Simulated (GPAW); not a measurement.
# CoMo (P-6m2) in GPAW: equation of state

Aim: energy against volume of CoMo in PBEsol, for its equilibrium volume and stiffness.

Program: GPAW 26.7.0. These are calculated values, not measurements. Logs are shortened: lines on timing, memory, paths and dates and some standing lists are left out, and cuts for length are marked. The log counts tension as positive stress, the text compression.

### Step 1. Starting point

The structure is hexagonal, space group P-6m2 (No. 187). Conventional cell: a = 2.695 Å, b = 2.695 Å, c = 4.184 Å, α = 90.00°, β = 90.00°, γ = 120.00°. Around Mo (site symmetry -6m2) lie 6 Co at 2.61 Å and 6 Mo at 2.69 Å. Around Co (site symmetry -6m2) lie 6 Mo at 2.61 Å and 6 Co at 2.69 Å.

The cell comes from a database or a generator and needn't be the stable form of this composition.

### Step 2. Equation of state, PBEsol, collinear spin, ferromagnetic start

The input, run.py:

```python
from ase import Atoms
from ase.eos import EquationOfState
from ase.io import Trajectory
from ase.units import GPa
from ase.parallel import parprint
from gpaw import GPAW, PW, setup_paths

setup_paths.insert(0, '.')

atoms = Atoms(['Mo', 'Co'],
              cell=[[2.6949279053, 0.0, 0.0],
                    [-1.3474639526, 2.3338760273, 0.0],
                    [0.0, 0.0, 4.183618]],
              scaled_positions=[[0.3333333333, 0.6666666667, 0.0],
                                [0.6666666667, 0.3333333333, 0.5]],
              pbc=True)
atoms.set_initial_magnetic_moments([1.0, 2.0])

traj = Trajectory('eos.traj', 'w')
volumes, energies = [], []
for x in [0.94, 0.96, 0.98, 1.0, 1.02, 1.04, 1.06]:
    a = atoms.copy()
    a.set_cell(atoms.cell * x**(1 / 3), scale_atoms=True)
    calc = GPAW(mode=PW(600),
                xc='PBEsol',
                kpts={'size': (11, 11, 7), 'gamma': True},
                occupations={'name': 'fermi-dirac', 'width': 0.05},
                nbands=24,
                convergence={'density': 1e-05, 'energy': 1e-05},
                maxiter=150,
                txt=f'eos-{x:.2f}.txt')
    a.calc = calc
    energies.append(a.get_potential_energy(force_consistent=True))
    volumes.append(a.get_volume())
    p = -a.get_stress()[:3].mean() / GPa
    calc.write(f'eos-{x:.2f}.gpw')
    traj.write(a)
    parprint(f'{x:.2f} {volumes[-1]:10.4f} A^3 {energies[-1]:14.6f} eV {p:9.3f} GPa', flush=True)

v0, e0, B = EquationOfState(volumes, energies, eos='birchmurnaghan').fit()
parprint(f'V0 = {v0:.4f} A^3, E0 = {e0:.6f} eV, B0 = {B / GPa:.2f} GPa')
```

Potentials or basis: PAW data sets generated in the run's folder for this functional, pw.

Launch:

```bash
$ gpaw-setup -f PBEsol Co Mo
$ OMP_NUM_THREADS=1 mpirun -n 4 gpaw python run.py
```

What it wrote:

```text
__  _  _
 | _ |_)|_||  |
 |__||  | ||/\| - 26.7.0

Input parameters:
  mode=PW(ecut=600.0),
  convergence={'density': 1e-05, 'energy': 1e-05},
  kpts=MonkhorstPack(size=(11, 11, 7), gamma=True),
  maxiter=150,
  nbands=24,
  occupations=Occupations(name='fermi-dirac', width=0.05),
  xc=XC(name='PBEsol')

Diagonalizing LCAO Hamiltonian
Converting LCAO to pw mode

          Co

        Mo

Atoms  # Å, Bohr magnetons
|   | symbol |         x |        y |        z |    initial magnetic moments |
|---|--------|-----------|----------|----------|-----------------------------|
| 0 |     Mo | -0.000000 | 1.524155 | 0.000000 | ( 0.0000,  0.0000,  1.0000) |
| 1 |     Co |  1.319957 | 0.762078 | 2.049107 | ( 0.0000,  0.0000,  2.0000) |

Unit cell  # Å
| periodic |         x |        y |        z |  lengths |     angles |
|----------|-----------|----------|----------|----------|------------|
|      yes |  2.639914 | 0.000000 | 0.000000 | 2.639914 |  90.000000 |
|      yes | -1.319957 | 2.286233 | 0.000000 | 2.639914 |  90.000000 |
|      yes |  0.000000 | 0.000000 | 4.098214 | 4.098214 | 120.000000 |

Number of symmetries: 12
Symmetry operations  # r_c * U_cc + t_c -> r_c
|    | kind |            matrix            |
|----|------|------------------------------|
|  0 |  σ   |  1, 1, 0,  0,-1, 0,  0, 0, 1 |
|  1 |  C2  |  1, 1, 0,  0,-1, 0,  0, 0,-1 |
|  2 |  E   |  1, 0, 0,  0, 1, 0,  0, 0, 1 |
|  3 |  σ   |  1, 0, 0,  0, 1, 0,  0, 0,-1 |
|  4 |  C3  |  0, 1, 0, -1,-1, 0,  0, 0, 1 |
|  5 |  S3  |  0, 1, 0, -1,-1, 0,  0, 0,-1 |
|  6 |  σ   |  0,-1, 0, -1, 0, 0,  0, 0, 1 |
|  7 |  C2  |  0,-1, 0, -1, 0, 0,  0, 0,-1 |
|  8 |  σ   | -1, 0, 0,  1, 1, 0,  0, 0, 1 |
|  9 |  C2  | -1, 0, 0,  1, 1, 0,  0, 0,-1 |
| 10 |  C3  | -1,-1, 0,  1, 0, 0,  0, 0, 1 |
| 11 |  S3  | -1,-1, 0,  1, 0, 0,  0, 0,-1 |

BZ-sampling:
  Number of BZ points: 847
  Number of IBZ points: 64

  Monkhorst-Pack size: [11, 11, 7]
  Monkhorst-Pack shift: [0, 0, 0]

K-points  # in reciprocal-cell coordinates
|     |                                coordinates |     weight |
|-----|--------------------------------------------|------------|
|   0 | (  0.00000000,   0.00000000,   0.00000000) | 0.00118064 |
|   1 | (  0.00000000,   0.00000000,   0.14285714) | 0.00236128 |
|   2 | (  0.00000000,   0.00000000,   0.28571429) | 0.00236128 |
|   3 | (  0.00000000,   0.00000000,   0.42857143) | 0.00236128 |
|   4 | (  0.09090909,   0.00000000,   0.00000000) | 0.00708383 |
|   5 | (  0.09090909,   0.00000000,   0.14285714) | 0.01416765 |
|   6 | (  0.09090909,   0.00000000,   0.28571429) | 0.01416765 |
|   7 | (  0.09090909,   0.00000000,   0.42857143) | 0.01416765 |
|   8 | (  0.18181818,  -0.09090909,   0.00000000) | 0.00708383 |
|   9 | (  0.18181818,  -0.09090909,   0.14285714) | 0.01416765 |
| ... |                                            |            |
|  63 | (  0.45454545,   0.45454545,   0.42857143) | 0.01416765 |

Plane wave coefficients: 840
Cutoff: 600.0 eV

Spin-components: 2 (collinear spins)
Bands:           24
Projectors:      12
Spin-degeneracy: 1
Datatype:        complex128

Parallelization:
  kpt:    4
  domain: 1
  band:   1

Density:
  Valence electrons: 23.0
  Components: 2
  Grid points: [15 15 24]
  Charge: 0.0  # |e|

Potential:
  Grid points: [15 15 24]

species:
  Mo:
    name:    Molybdenum
    Z:       42.0
    valence: 14
    core:    28
    charge:  0.0  # [|e|]
    compensation charges:
      type: gauss
      rc: 0.38  # [Å]
      lmax: 2
    cutoffs:
      filter: 2.16  # [Å]
      core: 1.42  # [Å]
    projectors
    | kind |    occ | energy [eV] | rcut [Å] |
    |------|--------|-------------|----------|
    |   4s |  2.000 |     -64.262 |    1.238 |
    |   5s |  1.000 |      -4.116 |    1.238 |
    |   4p |  6.000 |     -38.461 |    1.296 |
    |   5p |  0.000 |      -1.012 |    1.296 |
    |   4d |  5.000 |      -3.770 |    1.296 |
    |    d |        |      23.442 |    1.296 |

    Using partial waves for Mo as LCAO basis

  Co:
    name:    Cobalt
    Z:       27.0
    valence: 9
    core:    18
    charge:  0.0  # [|e|]
    compensation charges:
      type: gauss
      rc: 0.32  # [Å]
      lmax: 2
    cutoffs:
      filter: 1.87  # [Å]
      core: 2.55  # [Å]
    projectors
    | kind |    occ | energy [eV] | rcut [Å] |
    |------|--------|-------------|----------|
    |   4s |  2.000 |      -5.488 |    1.005 |
    |   4p |  0.000 |      -1.248 |    1.058 |
    |   3d |  7.000 |      -8.230 |    1.005 |
    |    s |        |      21.723 |    1.005 |
    |    p |        |      25.963 |    1.058 |
    |    d |        |      18.981 |    1.005 |

    Using partial waves for Co as LCAO basis

Reference energy: -147943.571726  # eV

eigensolver:
[... 26 lines left out ...]
convergence criteria:
- Maximum integral of absolute [dens]ity change: 1e-05 electrons / valence electron
- Maximum [total energy] change in last 3 cyles: 1e-05 eV / valence electron
- Maximum integral of absolute [eigenst]ate change: 4e-08 eV^2 / valence electron
maximum number of iterations: 150

SCF iterations
|iter     | |      energy | eigst |  dens |  magmom |
|---------|-|-------------|-------|-------|---------|
|iter:   1| |  -20.499796 | +0.39 |       |  +2.9927|
|iter:   2| |  -20.474970 | -2.17 | -0.91 |  +2.9055|
|iter:   3| |  -24.376760 | -1.48 | -0.94 |  +1.6637|
|iter:   4| |  -25.601802 | -0.84 | -0.63 |  +2.0975|
|iter:   5| |  -20.788500 | -1.69 | -0.60 |  +1.5960|
|iter:   6| |  -20.750395 | -2.36 | -1.08 |  +0.6645|
|iter:   7| |  -20.693132 | -3.48 | -1.52 |  +0.5045|
|iter:   8| |  -20.688971 | -4.28 | -1.99 |  +0.4812|
|iter:   9| |  -20.688680 | -4.87 | -2.24 |  +0.4348|
|iter:  10| |  -20.689085 | -5.02 | -2.43 |  +0.4065|
|iter:  11| |  -20.689423 | -4.88 | -2.57 |  +0.3677|
|iter:  12| |  -20.689815 | -4.85 | -2.72 |  +0.3347|
|iter:  13| |  -20.690120 | -4.94 | -2.87 |  +0.2969|
|iter:  14| |  -20.690357 | -4.92 | -2.78 |  +0.2504|
|iter:  15| |  -20.691236 | -4.84 | -2.98 |  +0.2032|
|iter:  16| |  -20.690466 | -5.36 | -2.51 |  +0.2223|
|iter:  17| |  -20.690647 | -5.50 | -3.02 |  +0.1937|
|iter:  18| |  -20.690914 | -5.28 | -3.01 |  +0.1582|
|iter:  19| |  -20.690679 | -5.16 | -2.98 |  +0.1883|
|iter:  20| |  -20.690438 | -5.20 | -3.03 |  +0.2292|
|iter:  21| |  -20.690120 | -4.60 | -3.07 |  +0.3075|
|iter:  22| |  -20.691270 | -3.82 | -2.95 |  +0.1084|
|iter:  23| |  -20.691487 | -3.95 | -3.08 |  -0.0702|
|iter:  24| |  -20.691407c| -4.06 | -2.93 |  +0.0819|
|iter:  25| |  -20.691633c| -4.37 | -3.28 |  -0.0292|
|iter:  26| |  -20.691588c| -5.93 | -3.47 |  -0.0406|
|iter:  27| |  -20.691665c| -5.22 | -3.57 |  +0.0003|
|iter:  28| |  -20.691667c| -6.47 | -3.86 |  +0.0074|
|iter:  29| |  -20.691667c| -6.34 | -4.17 |  -0.0038|
|iter:  30| |  -20.691668c| -7.21 | -4.50 |  +0.0001|
|iter:  31| |  -20.691668c| -8.99c| -5.36c|  +0.0001|

Converged in 31 steps
Energy contributions relative to reference atoms: (reference = -147943.571726)

Energy contributions:
  Kinetic:           0.542230
  Coulomb:          -2.652740
  Zero:             -0.374157
  External:          0.000000
  Xc:              -18.197670
  Entropy:          -0.018666
  Spinorbit:         0.000000
  ----------------------------
  Free energy:     -20.701001
  Extrapolated:    -20.691668

dipole moment: (-1.463159, 0.844754, -15.338611)  # |e|*Ang

Total magnetic moment: (0.000000, 0.000000, 0.000109)

Local magnetic moments
|        x |        y |        z |
|----------|----------|----------|
| 0.000000 | 0.000000 | 0.000006 |  # Mo   0
| 0.000000 | 0.000000 | 0.000116 |  # Co   1

Fermi level: 12.984
Eigenvalues  # (at kpt = [0.000, 0.000, 0.000])
| band index |      eig [eV] | occ [0-1] |      eig [eV] | occ [0-1] |
|------------|---------------|-----------|---------------|-----------|
|          0 |       -47.778 |     1.000 |       -47.778 |     1.000 |
|        ... |               |           |               |           |
|          5 |         7.936 |     1.000 |         7.936 |     1.000 |
|          6 |        11.465 |     1.000 |        11.465 |     1.000 |
|          7 |        11.465 |     1.000 |        11.465 |     1.000 |
|          8 |        11.681 |     1.000 |        11.681 |     1.000 |
|          9 |        11.980 |     1.000 |        11.980 |     1.000 |
|         10 |        11.980 |     1.000 |        11.980 |     1.000 |
[... 8 lines left out ...]
|         19 |        35.231 |     0.000 |        35.231 |     0.000 |
|         20 |        35.324 |     0.000 |        35.324 |     0.000 |
|        ... |               |           |               |           |
|         23 |        36.810 |     0.000 |        36.810 |     0.000 |

No gap
No difference between direct/indirect transitions

Stress tensor  # eV/Ang^3
|         x |         y |         z |
|-----------|-----------|-----------|
| -0.047554 |  0.000000 |  0.000000 |
|  0.000000 | -0.047554 |  0.000000 |
|  0.000000 |  0.000000 | -0.058843 |

# Writing to eos-0.94.gpw (mode='')
```

Run time: 100 s. Hardware: 4 MPI ranks of Intel Xeon 6975P-C (Granite Rapids), shared host; peak memory 0.27 GiB.

What came out:

```
Equilibrium volume                        : 12.78 Å³/atom
Bulk modulus at fixed shape and positions : 248 GPa
Pressure derivative of the bulk modulus   : 3.4 (rough: it moves with the points fitted)
```

Energy against volume, from the lowest point:
| volume (Å³/atom) | energy (meV/atom) |
| --- | --- |
| 12.367 | 10.24 |
| 12.630 | 0.84 |
| 12.894 | 0.00 |
| 13.157 | 7.36 |
| 13.420 | 22.17 |
| 13.683 | 43.70 |
| 13.946 | 71.28 |

Caveat: the cell was scaled at fixed shape and fractional positions, which overstates the stiffness of a crystal with free parameters, most of all of layers and chains.
